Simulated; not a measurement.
# PtI2: one candidate structure

Where does PtI2 go from the start given, structure listed in a database for this formula (P2_1/c, No. 14)?

Method: DFT PBE, scalar-relativistic, plane waves, PAW.

## Step 1: The system as given

Symmetry: P2_1/c, No. 14, monoclinic system. The conventional cell has a = 6.802 Å, b = 8.917 Å, c = 7.024 Å, α = 90.00°, β = 103.28°, γ = 90.00°. Pt (site symmetry 1) is surrounded by 4 I at 2.60 to 2.63 Å. I (site symmetry 1) is surrounded by 2 Pt at 2.62 to 2.63 Å. Around I (site symmetry 1) lie 2 Pt at 2.60 to 2.62 Å.

As a file:

```cif
data_structure
_symmetry_space_group_name_H-M 'P2_1/c'
_symmetry_Int_Tables_number 14
_cell_length_a 6.8016
_cell_length_b 8.9175
_cell_length_c 7.0241
_cell_angle_alpha 90.000
_cell_angle_beta 103.281
_cell_angle_gamma 90.000
_cell_volume 414.63
loop_
_atom_site_label
_atom_site_type_symbol
_atom_site_symmetry_multiplicity
_atom_site_Wyckoff_symbol
_atom_site_fract_x
_atom_site_fract_y
_atom_site_fract_z
_atom_site_occupancy
Pt1 Pt 4 e 0.77153 0.37004 0.50032 1
I1 I 4 e 0.55325 0.17604 0.25813 1
I2 I 4 e 0.01721 0.07567 0.77423 1
```

## Step 2: Quick check of gap, pressure and forces

File input.yaml:

```yaml
crystal:
  lattice:
    - [6.8015512812, 0.0, 0.0]
    - [0.0, 8.91745072, 0.0]
    - [-1.613562174, 0.0, 6.83621266]
  atoms:
    - { symbol: Pt, position: [0.77152874, 0.37003547, 0.50031921] }
    - { symbol: Pt, position: [0.22847126, 0.87003547, 0.99968079] }
    - { symbol: Pt, position: [0.22847126, 0.62996453, 0.49968079] }
    - { symbol: Pt, position: [0.77152874, 0.12996453, 0.00031921] }
    - { symbol: I, position: [0.55325436, 0.17604305, 0.25812826] }
    - { symbol: I, position: [0.44674564, 0.67604305, 0.24187174] }
    - { symbol: I, position: [0.44674564, 0.82395695, 0.74187174] }
    - { symbol: I, position: [0.55325436, 0.32395695, 0.75812826] }
    - { symbol: I, position: [0.01721496, 0.07567314, 0.77422741] }
    - { symbol: I, position: [0.98278504, 0.57567314, 0.72577259] }
    - { symbol: I, position: [0.98278504, 0.92432686, 0.22577259] }
    - { symbol: I, position: [0.01721496, 0.42432686, 0.27422741] }
basis:
  ecutwfc: 420
kpoints:
  mp_grid: { grid: [4, 2, 4] }
hamiltonian:
  xc: pbe
scf:
  occupations: { method: gaussian, width: 0.1 }
  lower_state_search: "off"
output:
  forces: true
  stress: true
  eigenvalues: true
```

On the command line:

```console
$ dft run input.yaml --threads 4 --pin off --max-ram 10240MiB --backend cpu --events-out ev --progress --plain --runs-dir out
```

What it wrote, shortened:

```text
Warning: RAYON_NUM_THREADS=4 ignored (pool sized by the plan → 4); use --threads N
[...]
Pseudopotentials: kind: paw
Pseudopotential: Pt, paw, valence charge 18, recommended cutoff 420 eV (normal), Pt.paw
Pseudopotential: I, paw, valence charge 17, recommended cutoff 420 eV (normal), I.paw
Functional definition: PBE
[...]
Crystal: 12 atoms, lattice volume = 414.633 Å³
Basis set: ecut = 420 eV, 8113 PW (Γ), exchange–correlation on 96×120×96 points (8 copies of the dense FFT grid, shifted against one another)
Bands: 125, of which v1, the nominal top of the filled ones, is band 104 counted from 1 (103 counted from 0)
Symmetry: 4 space group operations
Space group: P21/c (ITA 14), of the structure as read, at distance tolerance 7.5e-5 Å
k-points: 20 of 32
[...]
SCF iter   1: F=—  HF=-110197.219812 eV  |F-HF|=—  |Δ(HF+E_count)|=         —  Δρ=2.01e-3  dr2=9.34e-3  ethr=1.77e-3  ⟨swp⟩=6.2  Hψ=9636  notcnv=0  defer=141
[...]
SCF iter   7: F=-110197.226108 eV  HF=-110197.226108 eV  |F-HF|=9.82e-8  |Δ(HF+E_count)|=   1.26e-6  Δρ=3.44e-6  dr2=8.33e-8  ethr=4.81e-11  ⟨swp⟩=11.2  Hψ=11619  notcnv=0
[...]
SCF converged after 7 iterations
Free energy (F): -110197.226108 eV
[...]
E sigma→0 (E₀):  -110197.226108 eV
Fermi energy:    7.928463 eV
[...]
--- Forces (eV/Å), atoms counted from 1 ---
  atom   1  Pt    -0.03450341    -0.03021237    -0.01186035
  atom   2  Pt     0.03450341    -0.03021237     0.01186035
  atom   3  Pt     0.03450341     0.03021237     0.01186035
  atom   4  Pt    -0.03450341     0.03021237    -0.01186035
  atom   5  I     -0.10569061    -0.03428336     0.01367114
  atom   6  I      0.10569061    -0.03428336    -0.01367114
  atom   7  I      0.10569061     0.03428336    -0.01367114
  atom   8  I     -0.10569061     0.03428336     0.01367114
[...]
--- Stress (GPa, compression-positive) ---
        1.338585       0.000000      -0.208935
        0.000000       1.086592       0.000000
       -0.208939       0.000000       1.276587
  P = ⅓ Tr σ = 1.2339 GPa (12.339 kbar)
--- Band table (eV; the first three rows and the last of 20) ---
[...]
```

Run time: 15 s. Hardware: 4 threads of Intel Xeon Platinum 8259CL at 2.50GHz (Skylake/Cascade Lake), shared host; peak memory 1.7 GiB.

Read-out: pressure 1.2 GPa, largest force 0.18 eV/Å, gap on this mesh 1.20 eV. By this gap the next run takes a mesh of 4×4×4 and a smearing of 0.02 eV.

## Step 3: Full relaxation

Edit input.yaml of step 2 so:

```diff
@@ -21,3 +21,3 @@
 kpoints:
-  mp_grid: { grid: [4, 2, 4] }
+  mp_grid: { grid: [4, 4, 4] }
 hamiltonian:
@@ -25,4 +25,3 @@
 scf:
-  occupations: { method: gaussian, width: 0.1 }
-  lower_state_search: "off"
+  occupations: { method: gaussian, width: 0.02 }
 output:
@@ -31 +30,6 @@
   eigenvalues: true
+relax:
+  adjacent_minimum: "off"
+  f_tol: 0.01
+  max_steps: 80
+  cell: { stress_tol: 0.05 }
```

On the command line:

```console
$ dft run input.yaml --threads 4 --pin off --max-ram 10240MiB --backend cpu --events-out ev --progress --plain --runs-dir out
```

What it wrote:

```text
Warning: RAYON_NUM_THREADS=4 ignored (pool sized by the plan → 4); use --threads N
Engine: dft, x86_64-unknown-linux-gnu
Pseudopotentials: kind: paw
Pseudopotential: Pt, paw, valence charge 18, recommended cutoff 420 eV (normal), Pt.paw
Pseudopotential: I, paw, valence charge 17, recommended cutoff 420 eV (normal), I.paw
Functional definition: PBE
  parameter kappa = 0.804
  parameter beta = 0.06672455060314922
  exchange = pbe_x(kappa = kappa, mu = beta*pi^2/3)
  correlation = pbe_c(beta = beta)
Crystal: 12 atoms, lattice volume = 414.633 Å³
Basis set: ecut = 420 eV, 8113 PW (Γ), exchange–correlation on 96×120×96 points (8 copies of the dense FFT grid, shifted against one another)
Bands: 125, of which v1, the nominal top of the filled ones, is band 104 counted from 1 (103 counted from 0)
Symmetry: 4 space group operations
Space group: P21/c (ITA 14), of the structure as read, at distance tolerance 7.5e-5 Å
k-points: 30 of 64
Non-local potential: Pt, projectors of the file, l = 0: 3, l = 1: 2, l = 2: 2, l = 3: 1
Non-local potential: I, projectors of the file, l = 0: 2, l = 1: 2, l = 2: 2, l = 3: 2
PAW form: soft (Blöchl's): semilocal exchange-correlation on the pseudo side does not see the compensation charge
PAW one-centre angular grid: Pt, 590 points (default); XC on 64 Gauss nodes
PAW one-centre angular grid: I, 590 points (default); XC on 64 Gauss nodes
Initial density: superposition of atomic densities (neutral atoms: chi_scale 0, normalization atom), corrected by the library's trained network
Initial wavefunctions: pseudopotential atomic-orbital guess
Functional: x = pbe(κ = 0.804, μ = 0.2195149727645171), c = pbe(β = 0.06672455060314922)
SCF iter   1: F=—  HF=-110197.215956 eV  |F-HF|=—  |Δ(HF+E_count)|=         —  Δρ=2.01e-3  dr2=9.30e-3  ethr=1.77e-3  ⟨swp⟩=7.0  Hψ=15082  notcnv=0  defer=128
preconditioner: auto → Resta (q_TF=auto, 2.432 Å⁻¹)  ε∞=4.7  [insulator: Δε(μ)=1.194 eV  Ē_g=9.345 eV  σ=0.020 eV  W_gap=1.00  n_scr=116 (ndim 8)  ℏωp=17.9 eV  f_vac=0.163  D(μ)=0.00/eV (n_scr^D=0)  ε∞_Penn≈4.7]
SCF iter   2: F=—  HF=-110197.220487 eV  |F-HF|=—  |Δ(HF+E_count)|=   4.53e-3  Δρ=1.07e-3  dr2=2.19e-3  ethr=4.47e-6  ⟨swp⟩=3.0  Hψ=6019  notcnv=0  defer=502
SCF iter   3: F=—  HF=-110197.221527 eV  |F-HF|=—  |Δ(HF+E_count)|=   1.04e-3  Δρ=2.95e-4  dr2=2.52e-4  ethr=1.06e-6  ⟨swp⟩=2.0  Hψ=4676  notcnv=0  defer=502
SCF iter   4: F=—  HF=-110197.221706 eV  |F-HF|=—  |Δ(HF+E_count)|=   1.79e-4  Δρ=8.02e-5  dr2=3.29e-5  ethr=1.21e-7  ⟨swp⟩=2.0  Hψ=4680  notcnv=0  defer=502
SCF iter   5: F=—  HF=-110197.221756 eV  |F-HF|=—  |Δ(HF+E_count)|=   4.94e-5  Δρ=3.47e-5  dr2=7.16e-6  ethr=1.58e-8  ⟨swp⟩=2.0  Hψ=4440  notcnv=0  defer=502
SCF iter   6: F=—  HF=-110197.221763 eV  |F-HF|=—  |Δ(HF+E_count)|=   6.97e-6  Δρ=1.59e-5  dr2=1.54e-6  ethr=3.44e-9  ⟨swp⟩=2.0  Hψ=4480  notcnv=0  defer=502
SCF iter   7: F=—  HF=-110197.221765 eV  |F-HF|=—  |Δ(HF+E_count)|=   2.14e-6  Δρ=4.43e-6  dr2=1.42e-7  ethr=7.39e-10  ⟨swp⟩=2.0  Hψ=4676  notcnv=0  defer=502
SCF iter   8: F=-110197.221765 eV  HF=-110197.221765 eV  |F-HF|=1.22e-8  |Δ(HF+E_count)|=   2.35e-7  Δρ=1.12e-6  dr2=9.44e-9  ethr=4.81e-11  ⟨swp⟩=13.1  Hψ=18880  notcnv=0
SCF 1 converged in 8 iterations: F = -110197.221765 eV  dr2 = 9.44e-9
relax step   1: F+E_penalty+E_count = -110197.22176491 eV  Δ(F+E_penalty+E_count) = +0.000e0 eV  max|allowed force component| = 1.576e-1 eV/Å  Δτ_max = 0.0000 Å  P = +1.239 GPa  Ω = 414.633 Å³  (8 SCF iters, dr2 threshold 1.00e-7 eV, accepted)
[... from here on, the SCF cycles and remarks between the steps are left out ...]
relax step   2: F+E_penalty+E_count = -110197.25326883 eV  Δ(F+E_penalty+E_count) = -3.150e-2 eV  max|allowed force component| = 2.034e-1 eV/Å  Δτ_max = 0.0911 Å  P = -0.942 GPa  Ω = 448.769 Å³  energy of the carried Pulay correction = -5.622e-3 eV  (7 SCF iters, dr2 threshold 1.20e-6 eV, accepted)
relax step   3: F+E_penalty+E_count = -110197.29488439 eV  Δ(F+E_penalty+E_count) = -4.162e-2 eV  max|allowed force component| = 8.236e-2 eV/Å  Δτ_max = 0.0425 Å  P = -0.158 GPa  Ω = 445.824 Å³  energy of the carried Pulay correction = -5.154e-3 eV  (7 SCF iters, dr2 threshold 1.20e-6 eV, accepted)
relax step   4: F+E_penalty+E_count = -110197.30353842 eV  Δ(F+E_penalty+E_count) = -8.654e-3 eV  max|allowed force component| = 3.538e-2 eV/Å  Δτ_max = 0.0711 Å  P = +0.021 GPa  Ω = 457.820 Å³  energy of the carried Pulay correction = -7.039e-3 eV  (7 SCF iters, dr2 threshold 4.24e-7 eV, accepted)
relax step   5: F+E_penalty+E_count = -110197.30414569 eV  Δ(F+E_penalty+E_count) = -6.073e-4 eV  max|allowed force component| = 3.989e-3 eV/Å  Δτ_max = 0.0162 Å  P = +0.006 GPa  Ω = 459.723 Å³  energy of the carried Pulay correction = -7.333e-3 eV  (7 SCF iters, dr2 threshold 7.82e-8 eV, accepted)
relax step   6: F+E_penalty+E_count = -110197.30404209 eV  Δ(F+E_penalty+E_count) = +1.036e-4 eV  max|allowed force component| = 5.690e-3 eV/Å  Δτ_max = 0.0119 Å  P = +0.001 GPa  Ω = 461.367 Å³  energy of the carried Pulay correction = -7.586e-3 eV  (10 SCF iters, accepted)
relax step   7: F+E_penalty+E_count = -110197.31072449 eV  Δ(F+E_penalty+E_count) = -6.682e-3 eV  max|allowed force component| = 5.624e-3 eV/Å  Δτ_max = 0.0000 Å  P = +0.000 GPa  Ω = 461.367 Å³  stress off target by 1.12e-2 GPa  SCF on the basis re-selected at this cell (its energy is not comparable with the rows above)  (10 SCF iters)
basis re-selected at this cell: Δ(F+E_penalty+E_count) = -6.682e-3 eV, ΔP = -0.001 GPa vs the last step (what re-selecting the basis moved, of the pressure what is left beyond the Pulay correction that the steps carried, after the strain that the cell walked since its last selection, with what the two solves' SCF thresholds leave and, on support functions, any second-order correction that the steps lacked; it is no measure of the basis error at this ecutwfc). The dense FFT grid was sized anew with the basis: this SCF ran on 50×64×48 points, the steps before it on 48×60×48, so part of this shift can come from that change (see relax.cell in the input reference). This SCF's stress stands 1.12e-2 GPa from its target on what of the cell is left free (relax.cell.stress_tol is 5.00e-2 GPa) and its largest allowed force component is 5.62e-3 eV/Å (relax.f_tol is 1.00e-2 eV/Å): within both
SCF converged after 10 iterations
Free energy (F): -110197.310724 eV
Harris-Foulkes:  -110197.310724 eV  (|F-HF|=0.00e0)
Internal energy: -110197.310724 eV  (E = F + TS)
E sigma→0 (E₀):  -110197.310724 eV
Fermi energy:    6.571595 eV
--- Per-component energies (eV) ---
  E_band       = -4757.837861
  E_kinetic    = 4062.875138
  E_local      = -31682.085883  (includes V_loc(G=0)·N_el)
  E_nonlocal   = 75.529367
  E_hartree    = 14752.015234
  E_xc         = -2066.112896
  E_vxc        = -2232.217973  (∫ρ·V_xc dr)
  E_paw        = -76346.534203  (= ΣΔE_a)
  E_vpaw       = -4485.970326  (= ΣTr[D̂ρ^β])
  E_aug_tail   = 0.000740  (compensation charges beyond the density's cutoff)
  E_ewald      = -18992.998222
  E_smearing   = -0.000000  (= −TS)
  E_closure    = -0.000000  (closes the sum)
  Σ components = -110197.310724   (vs F -110197.310724, Δ=0.00e0)
--- Forces (eV/Å), atoms counted from 1 ---
  atom   1  Pt    -0.00271532     0.00030727     0.00562357
  atom   2  Pt     0.00271532     0.00030727    -0.00562357
  atom   3  Pt     0.00271532    -0.00030727    -0.00562357
  atom   4  Pt    -0.00271532    -0.00030727     0.00562357
  atom   5  I      0.00108606    -0.00098860    -0.00395772
  atom   6  I     -0.00108606    -0.00098860     0.00395772
  atom   7  I     -0.00108606     0.00098860     0.00395772
  atom   8  I      0.00108606     0.00098860    -0.00395772
  atom   9  I      0.00137942    -0.00022926    -0.00156600
  atom  10  I     -0.00137942    -0.00022926     0.00156600
  atom  11  I     -0.00137942     0.00022926     0.00156600
  atom  12  I      0.00137942     0.00022926    -0.00156600
  max |Σ_I F_I| component: 2.44e-19 eV/Å
--- Stress (GPa, compression-positive) ---
        0.010694       0.000000      -0.003079
        0.000000      -0.002780       0.000000
       -0.003079       0.000000      -0.006852
  P = ⅓ Tr σ = 0.0004 GPa (0.004 kbar)
--- Band table (eV; the first three rows and the last of 30) ---
  k-point 0: bands = ["-91.2534", "-91.2534", "-91.2534", "-91.2534", "-45.8123", "-45.8120", "-45.8111", "-45.8108", "-45.7626", "-45.7624", "-45.7621", "-45.7619", "-44.9727", "-44.9726", "-44.9726", "-44.9725", "-39.1331", "-39.1331", "-39.1330", "-39.1329", "-39.1326", "-39.1326", "-39.1293", "-39.1293", "-39.0176", "-39.0176", "-39.0171", "-39.0170", "-39.0164", "-39.0164", "-39.0161", "-39.0161", "-38.9720", "-38.9719", "-38.9719", "-38.9719", "-38.9463", "-38.9463", "-38.9456", "-38.9456", "-38.9052", "-38.9051", "-38.9038", "-38.9038", "-38.8805", "-38.8804", "-38.8798", "-38.8798", "-38.8250", "-38.8250", "-38.8250", "-38.8250", "-38.7964", "-38.7964", "-38.7962", "-38.7962", "-7.3783", "-6.9373", "-6.7922", "-6.4454", "-6.4174", "-6.3666", "-6.3128", "-6.3074", "0.4646", "0.6335", "0.7518", "1.2533", "1.3275", "1.5381", "1.6165", "1.8151", "2.1063", "2.2543", "2.4442", "2.4520", "2.7420", "2.7611", "2.9397", "3.2236", "3.2993", "3.6747", "3.7880", "3.8696", "3.9818", "4.2032", "4.2306", "4.3617", "4.6280", "4.6367", "4.7217", "4.7564", "4.7702", "4.9417", "5.0096", "5.0596", "5.0910", "5.1049", "5.1252", "5.3022", "5.5150", "5.5396", "5.8151", "5.8577", "7.4966", "7.7823", "7.9687", "7.9687", "9.2195", "9.2799", "10.1838", "10.3906", "10.4949", "11.0146", "11.8970", "11.9067", "11.9902", "12.2460", "12.8025", "12.8103", "12.9155", "13.4082", "13.4968", "13.6552", "13.6676"]
[... 3 lines left out ...]
--- Relaxed structure (6 steps of the walk, 6 accepted, 1 SCFs on fresh bases) ---
  F+E_penalty+E_count = -110197.31072449 eV   max|allowed force component| = 5.624e-3 eV/Å   (the final SCF, on the basis selected at the relaxed cell)
  cell:  # Å, volume = 461.3669 Å³
    - [7.211787572417263, 2.0912292161330642e-33, 0.030809662975080306]
    - [6.679684502266953e-34, 9.233370338443855, -5.9306689718905025e-33]
    - [-1.6799176766155768, -5.0426255547995664e-33, 6.92138823361462]
  atoms:
    - { symbol: Pt, position: [0.7886895127392508, 0.3682334432234298, 0.5008155635373195] }
    - { symbol: Pt, position: [0.2113104872607492, 0.86823344322343, 0.9991844364626807] }
    - { symbol: Pt, position: [0.2113104872607492, 0.6317665567765697, 0.49918443646268057] }
    - { symbol: Pt, position: [0.7886895127392507, 0.13176655677656995, 0.0008155635373194134] }
    - { symbol: I, position: [0.5834352855346912, 0.18272334011494254, 0.2560029338341083] }
    - { symbol: I, position: [0.41656471446530874, 0.6827233401149424, 0.24399706616589165] }
    - { symbol: I, position: [0.41656471446530874, 0.8172766598850573, 0.7439970661658918] }
    - { symbol: I, position: [0.5834352855346913, 0.31727665988505743, 0.7560029338341084] }
    - { symbol: I, position: [0.01497680404330376, 0.06890117046276907, 0.7741643658568577] }
    - { symbol: I, position: [0.9850231959566963, 0.5689011704627689, 0.7258356341431427] }
    - { symbol: I, position: [0.9850231959566964, 0.9310988295372308, 0.22583563414314248] }
    - { symbol: I, position: [0.01497680404330369, 0.4310988295372308, 0.27416436585685755] }
```

Wall time 4.5 min (4 threads of Intel Xeon Platinum 8259CL at 2.50GHz (Skylake/Cascade Lake), shared host); peak memory 2.2 GiB.

Relaxation path:

| step | E - E(step 1) (eV/cell) | largest force component (eV/Å) | pressure (GPa) | volume (Å³) |
| --- | --- | --- | --- | --- |
| 1 | 0.0000 | 0.1576 | 1.24 | 414.63 |
| 2 | -0.0315 | 0.2034 | -0.94 | 448.77 |
| 3 | -0.0731 | 0.0824 | -0.16 | 445.82 |
| 4 | -0.0818 | 0.0354 | 0.02 | 457.82 |
| 5 | -0.0824 | 0.0040 | 0.01 | 459.72 |
| 6 | -0.0823 | 0.0057 | 0.00 | 461.37 |
| 7 | -0.0890 | 0.0056 | 0.00 | 461.37 |

Step 1 is the start. Step 7 repeats the geometry before it on a plane-wave basis chosen anew for that cell, so its energy need not be comparable with the rows above.

|  | before | after | change |
| --- | --- | --- | --- |
| a (Å) | 6.802 | 7.212 | +6.0 % |
| b (Å) | 8.917 | 9.233 | +3.5 % |
| c (Å) | 7.024 | 7.122 | +1.4 % |
| β (°) | 103.28 | 103.40 | +0.1 % |
| volume (Å³/atom) | 34.55 | 38.45 | +11.3 % |
| shortest distance (Å) | 2.602 | 2.613 | +0.4 % |
| space group (0.01 Å) | P2_1/c | P2_1/c | same |

The end holds layers, chains or molecules that no bond joins, and this functional has no dispersion term, so the space between them comes out too large.

The run keeps the 4 symmetry operations of the start, so it could not have lowered the symmetry.

## Step 4: Relaxation repeated from the new cell

File input.yaml:

```yaml
crystal:
  lattice:
    - [7.2117875724, 0.0, 0.030809663]
    - [0.0, 9.2333703384, 0.0]
    - [-1.6799176766, 0.0, 6.9213882336]
  atoms:
    - { symbol: Pt, position: [0.7886895127, 0.3682334432, 0.5008155635] }
    - { symbol: Pt, position: [0.2113104873, 0.8682334432, 0.9991844365] }
    - { symbol: Pt, position: [0.2113104873, 0.6317665568, 0.4991844365] }
    - { symbol: Pt, position: [0.7886895127, 0.1317665568, 0.0008155635] }
    - { symbol: I, position: [0.5834352855, 0.1827233401, 0.2560029338] }
    - { symbol: I, position: [0.4165647145, 0.6827233401, 0.2439970662] }
    - { symbol: I, position: [0.4165647145, 0.8172766599, 0.7439970662] }
    - { symbol: I, position: [0.5834352855, 0.3172766599, 0.7560029338] }
    - { symbol: I, position: [0.014976804, 0.0689011705, 0.7741643659] }
    - { symbol: I, position: [0.985023196, 0.5689011705, 0.7258356341] }
    - { symbol: I, position: [0.985023196, 0.9310988295, 0.2258356341] }
    - { symbol: I, position: [0.014976804, 0.4310988295, 0.2741643659] }
basis:
  ecutwfc: 420
kpoints:
  mp_grid: { grid: [4, 4, 4] }
hamiltonian:
  xc: pbe
scf:
  occupations: { method: gaussian, width: 0.02 }
output:
  forces: true
  stress: true
  eigenvalues: true
relax:
  adjacent_minimum: "off"
  f_tol: 0.01
  max_steps: 80
  cell: { stress_tol: 0.05 }
```

On the command line:

```console
$ dft run input.yaml --threads 4 --pin off --max-ram 10240MiB --backend cpu --events-out ev --progress --plain --runs-dir out
```

What it wrote, shortened:

```text
Warning: RAYON_NUM_THREADS=4 ignored (pool sized by the plan → 4); use --threads N
[...]
Pseudopotentials: kind: paw
Pseudopotential: Pt, paw, valence charge 18, recommended cutoff 420 eV (normal), Pt.paw
Pseudopotential: I, paw, valence charge 17, recommended cutoff 420 eV (normal), I.paw
Functional definition: PBE
[...]
Crystal: 12 atoms, lattice volume = 461.367 Å³
Basis set: ecut = 420 eV, 9005 PW (Γ), exchange–correlation on 100×128×96 points (8 copies of the dense FFT grid, shifted against one another)
Bands: 125, of which v1, the nominal top of the filled ones, is band 104 counted from 1 (103 counted from 0)
Symmetry: 4 space group operations
Space group: P21/c (ITA 14), of the structure as read, at distance tolerance 7.7e-5 Å
k-points: 30 of 64
[...]
    - [7.2117875724, 0.0, 0.030809663]
    - [0.0, 9.2333703384, 0.0]
    - [-1.6799176766, 0.0, 6.9213882336]
  atoms:
    - { symbol: Pt, position: [0.7886895127, 0.3682334432, 0.5008155635] }
    - { symbol: Pt, position: [0.21131048729999996, 0.8682334432, 0.9991844365] }
    - { symbol: Pt, position: [0.21131048729999996, 0.6317665568, 0.4991844365000001] }
    - { symbol: Pt, position: [0.7886895126999999, 0.13176655679999996, 0.0008155635000000007] }
    - { symbol: I, position: [0.5834352855000001, 0.1827233401, 0.2560029338] }
    - { symbol: I, position: [0.41656471449999993, 0.6827233400999999, 0.24399706620000003] }
    - { symbol: I, position: [0.4165647145, 0.8172766599, 0.7439970662000001] }
    - { symbol: I, position: [0.5834352855, 0.3172766599, 0.7560029338000002] }
    - { symbol: I, position: [0.014976803999999982, 0.0689011705, 0.7741643659] }
    - { symbol: I, position: [0.985023196, 0.5689011705, 0.7258356341] }
    - { symbol: I, position: [0.9850231959999999, 0.9310988294999999, 0.22583563410000002] }
    - { symbol: I, position: [0.014976803999999996, 0.4310988295, 0.27416436590000004] }
```

Run time: 79 s. Hardware: 4 threads of Intel Xeon Platinum 8259CL at 2.50GHz (Skylake/Cascade Lake), shared host; peak memory 2.1 GiB.

The steps of the relaxation:

| step | E - E(step 1) (eV/cell) | largest force component (eV/Å) | pressure (GPa) | volume (Å³) |
| --- | --- | --- | --- | --- |
| 1 | 0.0000 | 0.0056 | 0.00 | 461.37 |
| 2 | 0.0000 | 0.0056 | 0.00 | 461.37 |

Step 1 is the start. Step 2 repeats the geometry before it on a plane-wave basis chosen anew for that cell, so its energy need not be comparable with the rows above.

|  | before | after | change |
| --- | --- | --- | --- |
| a (Å) | 7.212 | 7.212 | 0.0 % |
| b (Å) | 9.233 | 9.233 | 0.0 % |
| c (Å) | 7.122 | 7.122 | 0.0 % |
| volume (Å³/atom) | 38.45 | 38.45 | 0.0 % |
| shortest distance (Å) | 2.613 | 2.613 | 0.0 % |
| space group (0.01 Å) | P2_1/c | P2_1/c | same |

The run keeps the 4 symmetry operations of the start, so it could not have lowered the symmetry.

[end of part 1 of 2]
